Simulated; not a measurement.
# C6H14MgO2: single points with varied inputs

How do the results and run time of C6H14MgO2 respond when the settings are drawn wide?

Computed with an electronic-structure code, Gaussian basis. Level: the settings change from run to run.

## Step 1: The geometry

The geometry comes from an earlier relaxation with PBE0-D4 in a triple-zeta def2 set; it is a stationary point, not always the lowest conformer.

SMILES `CC(C)[O][Mg][O]C(C)C`, 23 atoms, charge 0, spin multiplicity 1.

Atoms are counted from 1 here; the program's logs count them from 0.

Bond lengths: C1–C2 1.521 Å, C1–H10 1.092 Å, C1–H11 1.093 Å, C1–H12 1.095 Å, C2–C3 1.521 Å, C2–O4 1.383 Å, C2–H13 1.103 Å, C3–H14 1.095 Å, C3–H15 1.092 Å, C3–H16 1.093 Å, O4–Mg5 1.760 Å, Mg5–O6 1.760 Å, O6–C7 1.383 Å, C7–C8 1.521 Å, C7–C9 1.521 Å, C7–H17 1.103 Å, C8–H18 1.093 Å, C8–H19 1.092 Å and more. Angles: C2–C1–H10 110.3°, C2–C1–H11 111.5°, C2–C1–H12 110.0°, H10–C1–H11 108.3°, H10–C1–H12 108.3°, H11–C1–H12 108.3°, C1–C2–C3 111.2°, C1–C2–O4 110.7°, C1–C2–H13 107.7°, C3–C2–O4 110.7°, C3–C2–H13 107.7°, O4–C2–H13 108.9°, C2–C3–H14 110.0°, C2–C3–H15 110.3°, C2–C3–H16 111.5°, H14–C3–H15 108.3°, H14–C3–H16 108.3°, H15–C3–H16 108.3° and more.

## Step 2: revPBE0/STO-3G

Options: D3(BJ) dispersion, relativity set to none, the search for lower states set to light.

Input file in.yaml:

```yaml
crystal:
  periodic: [false, false, false]
  atoms:
    - {symbol: C, position_ang: [-2.608068, -1.527156, 2.488698]}
    - {symbol: C, position_ang: [-2.161129, -0.089503, 2.274474]}
    - {symbol: C, position_ang: [-1.523236, 0.481576, 3.531233]}
    - {symbol: O, position_ang: [-1.290940, -0.003449, 1.203558]}
    - {symbol: Mg, position_ang: [-0.042292, -0.052284, -0.036353]}
    - {symbol: O, position_ang: [1.202596, -0.106315, -1.279809]}
    - {symbol: C, position_ang: [2.085946, -0.003883, -2.338440]}
    - {symbol: C, position_ang: [1.363521, -0.203928, -3.661533]}
    - {symbol: C, position_ang: [2.811732, 1.331983, -2.304142]}
    - {symbol: H, position_ang: [-3.067295, -1.921241, 1.579236]}
    - {symbol: H, position_ang: [-3.335038, -1.603561, 3.301904]}
    - {symbol: H, position_ang: [-1.746391, -2.154253, 2.738512]}
    - {symbol: H, position_ang: [-3.059948, 0.510882, 2.053017]}
    - {symbol: H, position_ang: [-0.639471, -0.104472, 3.802550]}
    - {symbol: H, position_ang: [-1.211330, 1.514756, 3.362412]}
    - {symbol: H, position_ang: [-2.217907, 0.465515, 4.375511]}
    - {symbol: H, position_ang: [2.845026, -0.799497, -2.248014]}
    - {symbol: H, position_ang: [2.058134, -0.174444, -4.505495]}
    - {symbol: H, position_ang: [0.851040, -1.168588, -3.671940]}
    - {symbol: H, position_ang: [0.616906, 0.583779, -3.803731]}
    - {symbol: H, position_ang: [3.328009, 1.458781, -1.349870]}
    - {symbol: H, position_ang: [2.094834, 2.151141, -2.418775]}
    - {symbol: H, position_ang: [3.549900, 1.407259, -3.107306]}
basis:
  gaussian: {orbitals: STO-3G}
hamiltonian: {xc: {name: revPBE0}, dispersion: d3bj, pseudopotentials: {relativity: none}}
scf: {lower_state_search: light}
```

Command:

```bash
dft run in.yaml --threads 4 --pin off --events-out ev --progress --plain --max-ram 66560MiB --backend cpu
```

What it wrote:

```text
Functional definition: revPBE0
  name "revPBE0"
  cite "Zhang & Yang, Phys. Rev. Lett. 80, 890 (1998) doi:10.1103/PhysRevLett.80.890"
  cite "Adamo & Barone, J. Chem. Phys. 110, 6158 (1999) doi:10.1063/1.478522"
  cite "Perdew, Burke & Ernzerhof, Phys. Rev. Lett. 77, 3865 (1996) doi:10.1103/PhysRevLett.77.3865"
  parameter a = 0.25
  parameter kappa = 1.245
  parameter beta = 0.06672455060314922
  exchange = (1 - a)*pbe_x(kappa = kappa, mu = beta*pi^2/3) + a*exact_x
  correlation = pbe_c(beta = beta)
867 factors; integrals over basis functions are off by at most 1.0e-4 eV
mean field evaluation 1: about -15779.6435 eV, gradient 3.7e1 eV
mean field evaluation 2: about -15778.1168 eV, gradient 4.6e1 eV
mean field evaluation 4: about -15783.8531 eV, gradient 1.1e0 eV
mean field evaluation 8: about -15784.1172 eV, gradient 6.9e-2 eV
mean field -15784.11722855 eV, -580.0556092904 hartree, gradient 4.9e-5 eV, S^2 0.000000; 0 other end points of the search recorded, 0 dependent functions left out
reference -15784.11726622 eV, -580.0556106745 hartree; 39, 39 occupied and 24, 24 virtual orbitals, 867 factors
Total energy: -15785.13815074 eV, -580.0931274886 hartree
```

It took 0.95 s on 4 threads of AMD EPYC 7R13, shared host; peak memory 1.2 GiB.

## Step 3: BLYP/STO-3G

Set apart from the defaults: charge +1, multiplicity 2, D3(BJ) dispersion.

Edit in.yaml of step 2 so:

```diff
@@ -28,3 +28,5 @@
   gaussian: {orbitals: STO-3G}
-hamiltonian: {xc: {name: revPBE0}, dispersion: d3bj, pseudopotentials: {relativity: none}}
-scf: {lower_state_search: light}
+total_charge: 1
+magnetization: {spin_polarized: true, initial_magnetization: 1}
+hamiltonian: {xc: {name: BLYP}, dispersion: d3bj}
+output: {forces: true}
```

Launched as before.

What it wrote, cut to the lines that bear on the results:

```text
Functional definition: BLYP
  name "BLYP"
  cite "Becke, Phys. Rev. A 38, 3098 (1988) doi:10.1103/PhysRevA.38.3098"
  cite "Lee, Yang & Parr, Phys. Rev. B 37, 785 (1988) doi:10.1103/PhysRevB.37.785"
[...]
865 factors; integrals over basis functions are off by at most 1.1e-4 eV
[...]
mean field -15777.17352774 eV, -579.8004329921 hartree, gradient 1.5e-8 eV, S^2 0.752996; 7 other end points of the search recorded, 0 dependent functions left out
[...]
reference -15777.17396674 eV, -579.8004491250 hartree; 39, 38 occupied and 24, 25 virtual orbitals, 865 factors
Total energy: -15778.16137260 eV, -579.8367356211 hartree
Atom 0 at    -2.608068    -1.527156     2.488698 Å, force    -0.173209    -1.683711     0.130868 eV/Å
Atom 1 at    -2.161129    -0.089503     2.274474 Å, force    -1.720673     0.515348     0.389094 eV/Å
[...]
Atom 13 at    -0.639471    -0.104472     3.802550 Å, force     0.452364    -0.292825     0.221447 eV/Å
Atom 14 at    -1.211330     1.514756     3.362412 Å, force     0.153484     0.640479    -0.052723 eV/Å
Atom 15 at    -2.217907     0.465515     4.375511 Å, force    -0.470609    -0.064886     0.313876 eV/Å
Atom 16 at     2.845026    -0.799497    -2.248014 Å, force     0.756156    -0.712835     0.061248 eV/Å
Atom 17 at     2.058134    -0.174444    -4.505495 Å, force     0.457815     0.019989    -0.325678 eV/Å
Atom 18 at     0.851040    -1.168588    -3.671940 Å, force    -0.272800    -0.590256    -0.053922 eV/Å
Atom 19 at     0.616906     0.583779    -3.803731 Å, force    -0.383782     0.402456    -0.161743 eV/Å
Atom 20 at     3.328009     1.458781    -1.349870 Å, force     0.364641     0.085084     0.543981 eV/Å
Atom 21 at     2.094834     2.151141    -2.418775 Å, force    -0.320824     0.476358    -0.097806 eV/Å
Atom 22 at     3.549900     1.407259    -3.107306 Å, force     0.334107    -0.126550    -0.443106 eV/Å
Dipole moment:    -0.003517    -0.004395    -0.003286 e Å
```

Run time: 6.5 s. Hardware: 4 threads of AMD EPYC 7R13, shared host; peak memory 1.2 GiB.

Largest force 3.681 eV/Å, ⟨S²⟩ 0.753.

## Step 4: B3LYP/STO-3G

This run has charge +1, multiplicity 2, atoms shaken by 0.15 Å, D4 dispersion.

Input file in.yaml:

```yaml
crystal:
  periodic: [false, false, false]
  atoms:
    - {symbol: C, position_ang: [-2.500711, -1.495107, 2.714985]}
    - {symbol: C, position_ang: [-2.160384, -0.090524, 2.237861]}
    - {symbol: C, position_ang: [-1.657347, 0.636983, 3.718966]}
    - {symbol: O, position_ang: [-1.420988, -0.279350, 1.062812]}
    - {symbol: Mg, position_ang: [0.011716, -0.110200, 0.061998]}
    - {symbol: O, position_ang: [1.174238, -0.045967, -1.306008]}
    - {symbol: C, position_ang: [2.029817, -0.182747, -2.390519]}
    - {symbol: C, position_ang: [1.325629, -0.222593, -3.514417]}
    - {symbol: C, position_ang: [2.712446, 0.922137, -2.493389]}
    - {symbol: H, position_ang: [-2.864954, -2.213385, 1.696989]}
    - {symbol: H, position_ang: [-3.307636, -1.519063, 3.374233]}
    - {symbol: H, position_ang: [-1.795759, -2.450765, 2.599193]}
    - {symbol: H, position_ang: [-3.100534, 0.517540, 2.117682]}
    - {symbol: H, position_ang: [-0.638062, -0.345315, 3.717447]}
    - {symbol: H, position_ang: [-1.225562, 1.320750, 3.448626]}
    - {symbol: H, position_ang: [-2.450430, 0.495227, 4.370580]}
    - {symbol: H, position_ang: [2.610130, -0.703197, -2.206457]}
    - {symbol: H, position_ang: [1.967536, 0.197687, -4.437932]}
    - {symbol: H, position_ang: [0.904457, -1.170100, -3.603683]}
    - {symbol: H, position_ang: [0.462671, 0.490861, -3.908138]}
    - {symbol: H, position_ang: [3.206358, 1.748427, -1.129575]}
    - {symbol: H, position_ang: [2.016394, 2.151526, -2.230950]}
    - {symbol: H, position_ang: [3.521667, 1.381387, -2.954003]}
basis:
  gaussian: {orbitals: STO-3G}
total_charge: 1
magnetization: {spin_polarized: true, initial_magnetization: 1}
hamiltonian: {xc: {name: B3LYP}, dispersion: d4}
output: {forces: true}
```

Launched as before.

What it wrote, cut to the lines that bear on the results:

```text
Functional definition: B3LYP
  name "B3LYP"
  cite "Stephens, Devlin, Chabalowski & Frisch, J. Phys. Chem. 98, 11623 (1994) doi:10.1021/j100096a001"
  cite "Becke, Phys. Rev. A 38, 3098 (1988) doi:10.1103/PhysRevA.38.3098"
  cite "Lee, Yang & Parr, Phys. Rev. B 37, 785 (1988) doi:10.1103/PhysRevB.37.785"
  cite "Vosko, Wilk & Nusair, Can. J. Phys. 58, 1200 (1980) doi:10.1139/p80-159"
[...]
863 factors; integrals over basis functions are off by at most 1.3e-4 eV
[...]
mean field -15763.08372150 eV, -579.2826421633 hartree, gradient 4.8e-6 eV, S^2 0.758721; 7 other end points of the search recorded, 0 dependent functions left out
[...]
reference -15763.08403790 eV, -579.2826537908 hartree; 39, 38 occupied and 24, 25 virtual orbitals, 863 factors
Total energy: -15763.80728177 eV, -579.3092325127 hartree
[...]
Atom 13 at    -0.638062    -0.345315     3.717447 Å, force    -3.694696     4.117464     1.828898 eV/Å
Atom 14 at    -1.225562     1.320750     3.448626 Å, force     9.376150    17.400222    -4.740646 eV/Å
Atom 15 at    -2.450430     0.495227     4.370580 Å, force    -1.572867     0.215082     2.107513 eV/Å
Atom 16 at     2.610130    -0.703197    -2.206457 Å, force    20.152492   -21.761441     6.011396 eV/Å
Atom 17 at     1.967536     0.197687    -4.437932 Å, force    -0.752335    -2.792493     1.806728 eV/Å
Atom 18 at     0.904457    -1.170100    -3.603683 Å, force    -0.850875    -2.808619    -1.653668 eV/Å
Atom 19 at     0.462671     0.490861    -3.908138 Å, force     1.336665    -0.866727     3.202505 eV/Å
Atom 20 at     3.206358     1.748427    -1.129575 Å, force    -0.764548    -3.904336    -3.141848 eV/Å
Atom 21 at     2.016394     2.151526    -2.230950 Å, force     1.280547    -4.935354    -2.456598 eV/Å
Atom 22 at     3.521667     1.381387    -2.954003 Å, force     2.286448    -0.731876    -2.378850 eV/Å
Dipole moment:     0.251886     0.058673    -0.238413 e Å
```

Wall time 7 s (4 threads of AMD EPYC 7R13, shared host); peak memory 1.2 GiB.

Largest force 30.263 eV/Å, ⟨S²⟩ 0.759.

## Step 5: BHLYP/x2c-TZVPPall

Set apart from the defaults: atoms shaken by 0.08 Å, density fitting with def2-universal-jkfit.

Input file in.yaml:

```yaml
crystal:
  periodic: [false, false, false]
  atoms:
    - {symbol: C, position_ang: [-2.547723, -1.420535, 2.447217]}
    - {symbol: C, position_ang: [-2.135167, -0.104501, 2.335508]}
    - {symbol: C, position_ang: [-1.606071, 0.439748, 3.529501]}
    - {symbol: O, position_ang: [-1.428812, -0.039068, 1.412780]}
    - {symbol: Mg, position_ang: [-0.183603, -0.070317, 0.159786]}
    - {symbol: O, position_ang: [1.225733, -0.070037, -1.279139]}
    - {symbol: C, position_ang: [2.100230, 0.084459, -2.233903]}
    - {symbol: C, position_ang: [1.403265, -0.274702, -3.564770]}
    - {symbol: C, position_ang: [2.727587, 1.252292, -2.254877]}
    - {symbol: H, position_ang: [-3.154332, -1.879554, 1.454874]}
    - {symbol: H, position_ang: [-3.404968, -1.695964, 3.314207]}
    - {symbol: H, position_ang: [-1.696070, -2.120226, 2.726586]}
    - {symbol: H, position_ang: [-2.997552, 0.395747, 2.074360]}
    - {symbol: H, position_ang: [-0.717338, -0.057438, 3.770807]}
    - {symbol: H, position_ang: [-1.209422, 1.436742, 3.406655]}
    - {symbol: H, position_ang: [-2.237835, 0.371424, 4.339858]}
    - {symbol: H, position_ang: [2.831214, -0.835595, -2.290031]}
    - {symbol: H, position_ang: [2.057640, -0.178654, -4.242375]}
    - {symbol: H, position_ang: [0.960864, -1.207385, -3.589755]}
    - {symbol: H, position_ang: [0.439662, 0.544660, -3.774224]}
    - {symbol: H, position_ang: [3.245070, 1.454481, -1.463335]}
    - {symbol: H, position_ang: [1.863067, 2.074368, -2.548748]}
    - {symbol: H, position_ang: [3.602865, 1.411477, -2.917672]}
basis:
  gaussian: {orbitals: x2c-TZVPPall, fitting: {mean_field: def2-universal-jkfit}}
hamiltonian: {xc: {name: BHLYP}}
```

Command:

```bash
dft run in.yaml --threads 4 --pin off --events-out ev --progress --plain --max-ram 66560MiB --backend cuda --devices 0, --max-vram 37GiB
```

What it wrote:

```text
Functional definition: BHLYP
  name "BHLYP"
  cite "Becke, J. Chem. Phys. 98, 1372 (1993) doi:10.1063/1.464304"
  cite "Becke, Phys. Rev. A 38, 3098 (1988) doi:10.1103/PhysRevA.38.3098"
  cite "Lee, Yang & Parr, Phys. Rev. B 37, 785 (1988) doi:10.1103/PhysRevB.37.785"
  parameter a = 0.5
  exchange = (1 - a)*b88_x + a*exact_x
  correlation = lyp_c
968 factors; integrals over basis functions are off by at most 1.1e0 eV
mean field evaluation 1: about -15974.1728 eV, gradient 1.0e2 eV
mean field evaluation 2: about -15951.0492 eV, gradient 1.5e2 eV
mean field evaluation 4: about -15996.5714 eV, gradient 7.2e0 eV
mean field evaluation 8: about -15996.6802 eV, gradient 2.5e-1 eV
mean field evaluation 16: about -15996.6803 eV, gradient 4.7e-5 eV
mean field -15996.68032334 eV, -587.8671589432 hartree, gradient 4.7e-5 eV, S^2 0.000000; 0 other end points of the search recorded, 0 dependent functions left out
reference -15996.68061663 eV, -587.8671697215 hartree; 39, 39 occupied and 437, 437 virtual orbitals, 968 factors
Total energy: -15996.68061663 eV, -587.8671697215 hartree
Relativity: scalar
```

Run time: 9 s. Hardware: 1 × H100 (card shared with other runs) with 4 threads of AMD EPYC 7R13, shared host; peak host memory 1.2 GiB.

(Continued in part 2 of 2.)
